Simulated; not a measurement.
# LaCrGe3 (P6_3/mmc): from the first guess to the electronic structure, part 2 of 2

Aim: bring LaCrGe3 (P6_3/mmc) to zero pressure, then compute its bands, density of states and charges.

DFT PBE, scalar-relativistic, plane waves, PAW. The steps go on from the part before.

## 3. Bands and density of states at the final cell

input.yaml reads:

```yaml
crystal:
  lattice:
    - [6.2084457917, 0.0, 0.0]
    - [-3.1042228958, 5.3766717736, 0.0]
    - [0.0, 0.0, 5.7632570157]
  atoms:
    - { symbol: La, position: [0.3333333333, 0.6666666667, 0.75] }
    - { symbol: La, position: [0.6666666667, 0.3333333333, 0.25] }
    - { symbol: Cr, position: [0.0, 0.0, 0.0], spin: 1.62 }
    - { symbol: Cr, position: [0.0, 0.0, 0.5], spin: 1.62 }
    - { symbol: Ge, position: [0.1914881262, 0.3829762525, 0.25] }
    - { symbol: Ge, position: [0.8085118738, 0.1914881262, 0.75] }
    - { symbol: Ge, position: [0.6170237475, 0.8085118738, 0.25] }
    - { symbol: Ge, position: [0.8085118738, 0.6170237475, 0.75] }
    - { symbol: Ge, position: [0.1914881262, 0.8085118738, 0.25] }
    - { symbol: Ge, position: [0.3829762525, 0.1914881262, 0.75] }
basis:
  ecutwfc: 420
  ecutrho_ratio: 4
kpoints:
  mp_grid: { grid: [6, 6, 6] }
  band_path:
    path:
      - [[0.0, 0.0, 0.0], [0.5, 0.0, 0.0], [0.33333333, 0.33333333, 0.0], [0.0, 0.0, 0.0], [0.0, 0.0, 0.5], [0.5, 0.0, 0.5], [0.33333333, 0.33333333, 0.5], [0.0, 0.0, 0.5]]
      - [[0.5, 0.0, 0.5], [0.5, 0.0, 0.0]]
      - [[0.33333333, 0.33333333, 0.5], [0.33333333, 0.33333333, 0.0]]
    npoints: 10
hamiltonian:
  xc: pbe
scf:
  occupations: { method: gaussian, width: 0.05 }
  lower_state_search: "off"
  n_extra_bands: 39
output:
  forces: true
  stress: true
  eigenvalues: true
  populations: true
  hubbard: { sites: [{ species: La, l: f }] }
  dos: { projected: true, de: 0.02, nscf_kmesh: { grid: [9, 9, 9] } }
  bader: false
magnetization:
  spin_polarized: true
checkpoint:
  read: start.run
  write: ck
  compress: false
  write_wavefunctions: false
  write_every: 100000
```

The run starts from a saved state of the same cell, the folder start.run.

Run with:

```bash
> dft run input.yaml --threads 2 --pin off --max-ram 5120MiB --backend cpu --events-out ev --progress --plain --runs-dir out
```

The program printed:

```text
Warning: checkpoint.read: spin seed differs: saved 9f0993d7b162…, current 348c7ef73886…; the loaded state replaces the seed-built initial guess (but the starting_ns of a DFT+U solve that opens without the state's occupation matrices), so the run may converge into the producing seed's basin, or, where the symmetry group that follows from this deck's starting moments and starting_ns does not hold the saved magnetisation, lose that magnetisation at its first build. Where atoms have moved since the state was saved, this difference can also decide whether moments are moved with them. A self-consistent run of this deck without the state starts from its starting moments and, under a DFT+U term, its starting_ns
Warning: RAYON_NUM_THREADS=2 ignored (pool sized by the plan → 2); use --threads N
La: projections on atomic orbitals take those of the free atom [Kr 4d10] 4f0 5s2 5p6 5d1 6s2, of charge +0.00 (hamiltonian.pseudopotentials.projection_atoms); the dataset's partial waves leave at most 1.9e-5 of an orbital's norm unspanned inside its sphere
scf.n_extra_bands = 39 over 67 filled bands (N_el = 134.0): the run solves 106 bands
Engine: dft, aarch64-unknown-linux-gnu
Pseudopotentials: kind: paw
Pseudopotential: La, paw, valence charge 11, recommended cutoff 420 eV (normal), La.paw
Pseudopotential: Cr, paw, valence charge 14, recommended cutoff 420 eV (normal), Cr.paw
Pseudopotential: Ge, paw, valence charge 14, recommended cutoff 420 eV (normal), Ge.paw
Functional definition: PBE
  parameter kappa = 0.804
  parameter beta = 0.06672455060314922
  exchange = pbe_x(kappa = kappa, mu = beta*pi^2/3)
  correlation = pbe_c(beta = beta)
Crystal: 10 atoms, lattice volume = 192.382 Å³
Basis set: ecut = 420 eV, 3769 PW (Γ), exchange–correlation on 90×90×80 points (8 copies of the dense FFT grid, shifted against one another)
Bands: 106, of which v1, the nominal top of the filled ones, is band 67 counted from 1 (66 counted from 0)
Symmetry: 24 space group operations
Space group: P63/mmc (ITA 194), of the structure as read, at distance tolerance 5.8e-5 Å
Magnetic group: BNS 194.263 (UNI 1493), of the structure as read, at distance tolerance 5.8e-5 Å
k-points: 28 of 216
Non-local potential: La, projectors of the file, l = 0: 3, l = 1: 2, l = 2: 2, l = 3: 3
Non-local potential: Cr, projectors of the file, l = 0: 3, l = 1: 2, l = 2: 3, l = 3: 1
Non-local potential: Ge, projectors of the file, l = 0: 2, l = 1: 2, l = 2: 3, l = 3: 1
PAW form: soft (Blöchl's): semilocal exchange-correlation on the pseudo side does not see the compensation charge
PAW one-centre angular grid: La, 590 points (default); XC on 64 Gauss nodes
PAW one-centre angular grid: Cr, 590 points (default); XC on 64 Gauss nodes
PAW one-centre angular grid: Ge, 590 points (default); XC on 64 Gauss nodes
Initial density: read from a saved state, or passed on in memory by an earlier SCF of this step, an earlier step, the calling program or the single point that the run made first
Stability of the state it starts from, as read at its close in the collinear treatment: not read negative (Ritz values of 1 − χ₀K, real part plus size of imaginary part, from 1.0 to 1.0, by its mixing steps under the symmetry group of the SCF that read it); its run was given moments
Starting moments: Σ|m| = 3.24 μB on 2 of 10 sites; this step starts from the density that it was given
Initial wavefunctions: pseudopotential atomic-orbital guess
Functional: x = pbe(κ = 0.804, μ = 0.2195149727645171), c = pbe(β = 0.06672455060314922)
iter 1 solved again at ethr=2.07e-8 eV; its pass at ethr=3.10e-3 eV (dr2=2.78e-5 eV) is discarded
SCF iter   1: F=—  HF=-45030.103180 eV  |F-HF|=—  |Δ(HF+E_count)|=         —  Δρ=1.42e-7 (↑1.42e-7 ↓1.33e-7)  dr2=1.03e-10  dr2_m=3.66e-12  M=2.583 μB ∫|m|=3.964 μB  β_m=0.30  ethr=2.07e-8  ⟨swp⟩=3.1  Hψ=37137  notcnv=0
eigensolver tolerance schedule: the retry pair's looser diagonalisation over-reported the residual by 269675.82 of it (diagonalisation noise at an unbounded share of the residual, at the tolerance the schedule requests for it); recorded, not acted on — ethr = c·dr2/N_el stays at c = 1.0e-1
preconditioner: auto → Kerker (q_TF=auto, 2.569 Å⁻¹)  [metal: Δε(μ)=0.024 eV  Ē_g=19.369 eV  σ=0.050 eV  W_gap=0.26  n_scr=58 (ndim 8)  ℏωp=28.6 eV  f_vac=0.000  D(μ)=5.72/eV (n_scr^D=40)]
spin=Collinear: Kerker preconditioning applied to the charge; magnetization (m = ρ↑ − ρ↓) channel mixes plain (no charge-response kernel on spin).
SCF iter   2: F=-45030.103180 eV  HF=-45030.103180 eV  |F-HF|=1.60e-10  |Δ(HF+E_count)|=   1.00e-8  Δρ=1.48e-7 (↑1.48e-7 ↓1.03e-7)  dr2=1.58e-10  dr2_m=1.42e-12  M=2.583 μB ∫|m|=3.964 μB  ethr=1.00e-12  ⟨swp⟩=6.3  Hψ=21367  notcnv=0
SCF 1 converged in 2 iterations: F = -45030.103180 eV  dr2 = 1.58e-10
NSCF: frozen V_eff on 93 k-points
NSCF: frozen V_eff on 60 k-points
SCF converged after 2 iterations
Magnetization: 2.5832 μB (68.2916 up, 65.7084 down)
Absolute magnetization: 3.9648 μB (∫|ρ↑−ρ↓|, with the PAW one-centre terms)
Spin contamination: 0.2716 ħ² per cell (⟨S²⟩ above its minimum at these occupations)
Per-site moments (μB) at R_I (Å): [(-0.06282682744244292, 1.2852167315465934), (-0.06282682744244286, 1.2852167315465934), (1.477052885174384, 1.0366801587272811), (1.4770528851743856, 1.0366801587272811), (-0.03572238364318428, 1.0366801587272814), (-0.03572238364318469, 1.0366801587272811), (-0.035722383643184676, 1.0366801587272811), (-0.03572238364318434, 1.0366801587272811), (-0.035722383643184724, 1.0366801587272811), (-0.03572238364318454, 1.0366801587272814)]
Free energy (F): -45030.103180 eV
Harris-Foulkes:  -45030.103180 eV  (|F-HF|=1.60e-10)
Internal energy: -45030.096029 eV  (E = F + TS)
E sigma→0 (E₀):  -45030.099604 eV
Entropy (-TS):   -0.007151 eV (-0.715 meV/atom)
Fermi energy:    13.396776 eV
--- Per-component energies (eV) ---
  E_band       = -989.907171
  E_kinetic    = 1744.585119
  E_local      = -17627.790365  (includes V_loc(G=0)·N_el)
  E_nonlocal   = 2863.189664
  E_hartree    = 7780.048110
  E_xc         = -1014.992871
  E_vxc        = -1044.127652  (∫ρ·V_xc dr)
  E_paw        = -25344.821313  (= ΣΔE_a)
  E_vpaw       = -2485.864016  (= ΣTr[D̂ρ^β])
  E_aug_tail   = 0.002680  (compensation charges beyond the density's cutoff)
  E_ewald      = -13430.317052
  E_smearing   = -0.007151  (= −TS)
  E_closure    = -0.000000  (closes the sum)
  Σ components = -45030.103180   (vs F -45030.103180, Δ=0.00e0)
--- Forces (eV/Å), atoms counted from 1 ---
  atom   1  La     0.00000000    -0.00000000     0.00000000
  atom   2  La    -0.00000000     0.00000000     0.00000000
  atom   3  Cr     0.00000000     0.00000000     0.00000000
  atom   4  Cr     0.00000000     0.00000000     0.00000000
  atom   5  Ge    -0.00000000    -0.00447436     0.00000000
  atom   6  Ge     0.00387491    -0.00223718     0.00000000
  atom   7  Ge     0.00387491     0.00223718     0.00000000
  atom   8  Ge     0.00000000     0.00447436     0.00000000
  atom   9  Ge    -0.00387491     0.00223718     0.00000000
  atom  10  Ge    -0.00387491    -0.00223718     0.00000000
  max |Σ_I F_I| component: 3.04e-18 eV/Å
--- Stress (GPa, compression-positive) ---
        0.021163      -0.000000       0.000000
        0.000000       0.021163       0.000000
        0.000000       0.000000      -0.023961
  P = ⅓ Tr σ = 0.0061 GPa (0.061 kbar)
--- Band table (eV; the first three rows and the last of 56) ---
  k-point 0 ↑: bands = ["-58.8639", "-58.8500", "-30.2910", "-30.2540", "-30.2540", "-30.2379", "-30.2379", "-30.1436", "-19.3170", "-19.2963", "-11.3009", "-11.2916", "-11.2767", "-11.2767", "-11.2698", "-11.2698", "-11.2459", "-11.2310", "-11.2194", "-11.2164", "-11.2084", "-11.2084", "-11.2054", "-11.2054", "-11.2030", "-11.2030", "-11.2030", "-11.2030", "-11.1781", "-11.1686", "-11.1686", "-11.1595", "-11.1592", "-11.1592", "-11.1316", "-11.1316", "-11.1244", "-11.1244", "-11.1132", "-11.1112", "-3.2891", "-3.2891", "-3.2730", "-3.1484", "-3.1484", "-3.0908", "1.6333", "3.0384", "5.5032", "5.5032", "5.9175", "5.9175", "7.3994", "9.0826", "9.4971", "10.0102", "10.0102", "10.8407", "10.8407", "11.5428", "11.5428", "11.5917", "11.5917", "11.6809", "12.3816", "12.3816", "12.7643", "12.7643", "13.6744", "13.6744", "13.7393", "14.2238", "14.3996", "14.4300", "14.4300", "15.1139", "15.2578", "15.3962", "15.5079", "15.5079", "15.5436", "15.5652", "15.5652", "15.7109", "15.7109", "15.7868", "15.7868", "15.9114", "16.0606", "16.2231", "16.2231", "17.1845", "17.1845", "17.3612", "17.3787", "17.9393", "18.1184", "18.2459", "18.2459", "18.2712", "18.7449", "18.7449", "19.0178", "20.4550", "20.4550", "20.5861"]
  k-point 1 ↑: bands = ["-58.8630", "-58.8509", "-30.2813", "-30.2529", "-30.2529", "-30.2389", "-30.2389", "-30.1536", "-19.3155", "-19.2975", "-11.3003", "-11.2922", "-11.2763", "-11.2763", "-11.2703", "-11.2703", "-11.2443", "-11.2320", "-11.2190", "-11.2170", "-11.2081", "-11.2081", "-11.2053", "-11.2053", "-11.2034", "-11.2034", "-11.2031", "-11.2031", "-11.1769", "-11.1681", "-11.1681", "-11.1608", "-11.1600", "-11.1600", "-11.1308", "-11.1308", "-11.1246", "-11.1246", "-11.1130", "-11.1113", "-3.2862", "-3.2786", "-3.2786", "-3.1566", "-3.1566", "-3.1316", "1.7904", "3.0501", "5.5044", "5.5044", "5.8581", "5.8581", "7.5312", "8.5518", "10.0026", "10.0247", "10.0247", "10.6186", "10.6186", "11.5611", "11.5611", "11.6435", "11.8045", "11.8045", "12.5314", "12.5314", "12.8172", "12.8172", "13.0090", "13.7926", "13.7926", "14.0141", "14.4529", "14.5462", "14.5462", "15.0739", "15.3043", "15.3860", "15.5057", "15.5057", "15.5547", "15.5617", "15.5617", "15.7156", "15.7156", "15.7307", "15.8028", "15.8028", "16.2070", "16.2070", "16.4025", "16.9495", "17.1244", "17.1244", "17.3068", "17.4308", "18.1648", "18.1648", "18.7347", "18.7347", "18.7943", "19.0296", "19.7653", "19.7653", "19.9764", "20.4783"]
  k-point 2 ↑: bands = ["-58.8604", "-58.8535", "-30.2544", "-30.2500", "-30.2500", "-30.2419", "-30.2419", "-30.1807", "-19.3114", "-19.3010", "-11.2986", "-11.2939", "-11.2750", "-11.2750", "-11.2715", "-11.2715", "-11.2404", "-11.2340", "-11.2188", "-11.2183", "-11.2074", "-11.2074", "-11.2052", "-11.2052", "-11.2042", "-11.2042", "-11.2034", "-11.2034", "-11.1736", "-11.1666", "-11.1666", "-11.1643", "-11.1619", "-11.1619", "-11.1290", "-11.1290", "-11.1254", "-11.1254", "-11.1126", "-11.1116", "-3.3041", "-3.2506", "-3.2506", "-3.2182", "-3.1801", "-3.1801", "2.1910", "2.9720", "5.5254", "5.5254", "5.7240", "5.7240", "7.8506", "8.1862", "10.0734", "10.0734", "10.2663", "10.3434", "10.3434", "11.0430", "11.6452", "11.6452", "11.9007", "11.9007", "12.5833", "12.7888", "12.7888", "12.9248", "12.9248", "13.4783", "14.2726", "14.2726", "14.5962", "14.8543", "14.8543", "14.9577", "15.3451", "15.3950", "15.5069", "15.5069", "15.5479", "15.5479", "15.6120", "15.6855", "15.7829", "15.7829", "15.8679", "15.8679", "16.2720", "16.2720", "16.6354", "16.8992", "16.9421", "16.9421", "17.1738", "17.5971", "17.7582", "17.7582", "18.1988", "18.1988", "18.3311", "19.0991", "19.0991", "19.7169", "19.8758", "19.8758"]
  k-point 27 ↓: bands = ["-57.2769", "-57.2769", "-28.6921", "-28.6921", "-28.6798", "-28.6798", "-28.6798", "-28.6798", "-19.3403", "-19.3403", "-11.3021", "-11.3021", "-11.2767", "-11.2767", "-11.2716", "-11.2716", "-11.2402", "-11.2402", "-11.2332", "-11.2332", "-11.2203", "-11.2203", "-11.2130", "-11.2130", "-11.2128", "-11.2128", "-11.2123", "-11.2123", "-11.1822", "-11.1822", "-11.1739", "-11.1739", "-11.1725", "-11.1725", "-11.1446", "-11.1446", "-11.1406", "-11.1406", "-11.1312", "-11.1312", "-3.4806", "-3.4806", "-3.2950", "-3.2950", "-3.1270", "-3.1270", "3.3558", "3.3558", "4.7340", "4.7340", "5.3631", "5.3631", "9.6047", "9.6047", "10.1238", "10.1238", "10.1544", "10.1544", "11.4059", "11.4059", "11.6187", "11.6187", "11.9233", "11.9233", "12.8970", "12.8970", "13.3678", "13.3678", "13.8888", "13.8888", "14.5453", "14.5453", "14.9883", "14.9883", "15.1837", "15.1837", "15.3063", "15.3063", "15.3097", "15.3097", "15.4828", "15.4828", "15.5545", "15.5545", "15.7264", "15.7264", "15.7905", "15.7905", "15.9251", "15.9251", "16.3191", "16.3191", "16.8641", "16.8641", "17.5442", "17.5442", "17.7042", "17.7042", "19.3190", "19.3190", "19.7275", "19.7275", "20.9636", "20.9636", "21.2985", "21.2985"]
--- Löwdin populations: 10 sites ---
  site symbol       q [e]    m [muB]
     0     La     10.8204    -0.1307
     1     La     10.8204    -0.1307
     2     Cr     13.7420     1.6662
     3     Cr     13.7420     1.6662
     4     Ge     14.0989    -0.0817
     5     Ge     14.0989    -0.0817
     6     Ge     14.0989    -0.0817
     7     Ge     14.0989    -0.0817
     8     Ge     14.0989    -0.0817
     9     Ge     14.0989    -0.0817
  spilling = 0.002104 (of n_electrons = 134.000000)
--- Occupation matrices: 2 shells (Löwdin-built; ε = 2.00e-2, provisional) ---
  La0 f_4F: site group D3h (-6m2)
  La0 f_4F up     Tr n = 0.1347  λ = 0.014 0.014 0.018 0.019 0.022 0.022 0.026  [7× z3 0.14 E''(0.29)]
  La0 f_4F dn     Tr n = 0.1600  λ = 0.016 0.016 0.016 0.027 0.027 0.028 0.030  [7× z3 0.14 E''(0.29)]
  La1 f_4F: site group D3h (-6m2)
  La1 f_4F up     Tr n = 0.1347  λ = 0.014 0.014 0.018 0.019 0.022 0.022 0.026  [7× z3 0.14 E''(0.29)]
  La1 f_4F dn     Tr n = 0.1600  λ = 0.016 0.016 0.016 0.027 0.027 0.028 0.030  [7× z3 0.14 E''(0.29)]
  Tr n, λ and their labels are of the run-group-symmetrised matrices; stabiliser: 24 of 48 elements of G0×{1,Θ} (closed), max defect 1.4e-16 at τ = 4.2e-3
```

Run time: 4.6 min. Hardware: 2 threads of Arm Neoverse N1, shared host; peak memory 2.1 GiB.

Read off: volume 19.238 Å³/atom, pressure 0.01 GPa, no gap, moments in the atoms' spheres La -0.06; Cr 1.48 μB.

From the band file, the three levels under and over the Fermi level at the path's corners (eV, zero at the Fermi level):

```tsv
point	filled	empty
Γ ↑	-1.01 -0.63 -0.63	0.28 0.28 0.34
M ↑	-1.01 -0.65 -0.63	0.62 0.73 1.00
K ↑	-0.84 -0.64 -0.64	0.31 0.31 0.56
A ↑	-0.47 -0.47 -0.47	1.39 1.39 1.45
L ↑	-1.27 -1.04 -1.04	0.32 0.32 0.93
H ↑	-1.36 -0.81 -0.81	0.34 0.34 0.37
Γ ↓	-0.99 -0.12 -0.12	0.28 0.77 0.77
M ↓	-1.32 -1.20 -0.01	0.94 1.03 1.10
K ↓	-1.28 -0.28 -0.28	0.39 0.39 1.00
A ↓	-0.98 -0.98 -0.98	0.19 0.19 0.79
L ↓	-0.40 -0.15 -0.15	0.87 0.87 1.36
H ↓	-0.50 -0.03 -0.03	0.49 0.49 1.15
```

Bands that cross the Fermi level on the path (counted from 0), with the number of crossings: 68 ↑: 3, 69 ↑: 3, 64 ↓: 3, 65 ↓: 9, 66 ↓: 8, 67 ↓: 6.

Counts of states by energy window, in eV from the Fermi level:

```tsv
from	to	up	down	La 4f	Ge 4p	Cr 3d	La 5d
-7	-6	0.00	0.00	0.00	0.00	0.00	0.00
-6	-5	0.13	0.10	0.00	0.16	0.01	0.01
-5	-4	1.71	1.60	0.03	2.12	0.39	0.24
-4	-3	3.28	2.79	0.04	3.53	1.26	0.65
-3	-2	4.02	3.74	0.07	3.88	1.92	1.51
-2	-1	4.09	3.65	0.22	2.97	3.51	0.77
-1	0	3.01	1.63	0.17	1.01	2.96	0.33
0	1	3.96	3.77	0.88	1.63	3.26	1.11
1	2	6.07	8.77	6.39	2.23	3.47	1.87
2	3	12.89	12.74	18.64	1.66	1.16	2.93
3	4	3.48	3.37	0.85	1.88	0.38	2.50
4	5	3.90	4.06	0.32	2.72	0.37	2.85
```

Below -7 eV the file holds 8.0 more states, down to its end at -10 eV.

The projection uses the shells of the potentials' files: it has no valence p orbitals on Cr, so such weight is missing from the shares.

Spin moments on the atoms, as numbers (put along z; the direction is arbitrary without spin–orbit coupling):

```tsv
atom	x (μB)	y (μB)	z (μB)
La1	0.00	0.00	-0.06
La2	0.00	0.00	-0.06
Cr3	0.00	0.00	1.48
Cr4	0.00	0.00	1.48
Ge5	0.00	0.00	-0.04
Ge6	0.00	0.00	-0.04
Ge7	0.00	0.00	-0.04
Ge8	0.00	0.00	-0.04
Ge9	0.00	0.00	-0.04
Ge10	0.00	0.00	-0.04
```

## 4. Results

This closing draws on all 2 parts.

| quantity | value |
| --- | --- |
| space group | P6_3/mmc (No. 194) |
| conventional cell | a = 6.208 Å, b = 6.208 Å, c = 5.763 Å, α = 90.00°, β = 90.00°, γ = 120.00° |
| volume | 19.238 Å³/atom |
| pressure | 0.01 GPa |
| gap | none (metal) |
| states at the Fermi level | 5.3 per eV per cell |
| spin moments in spheres | La -0.06; Cr 1.48 μB |

**Reading.** The volume stayed near 19.24 Å³/atom, where the pressure is zero within 0.01 GPa. Only this one magnetic order is considered here. It comes out metallic; the largest share of the states at the Fermi level is Cr 3d (53 % of the projected weight). Measured lattice constant a of LaCrGe3: 6.169 Å (5 K; powder; “Magnetic and structural properties of the intermetallic Ce(1-x)LaxCrGe3 series of compounds”, 2021, arxiv:2109.07366). This calculation gives 6.208 Å (+0.6 %). The calculation is for 0 K without zero-point motion. Measured lattice constant c of LaCrGe3: 5.752 Å (5 K; powder; “Magnetic and structural properties of the intermetallic Ce(1-x)LaxCrGe3 series of compounds”, 2021, arxiv:2109.07366). This calculation gives 5.763 Å (+0.2 %).
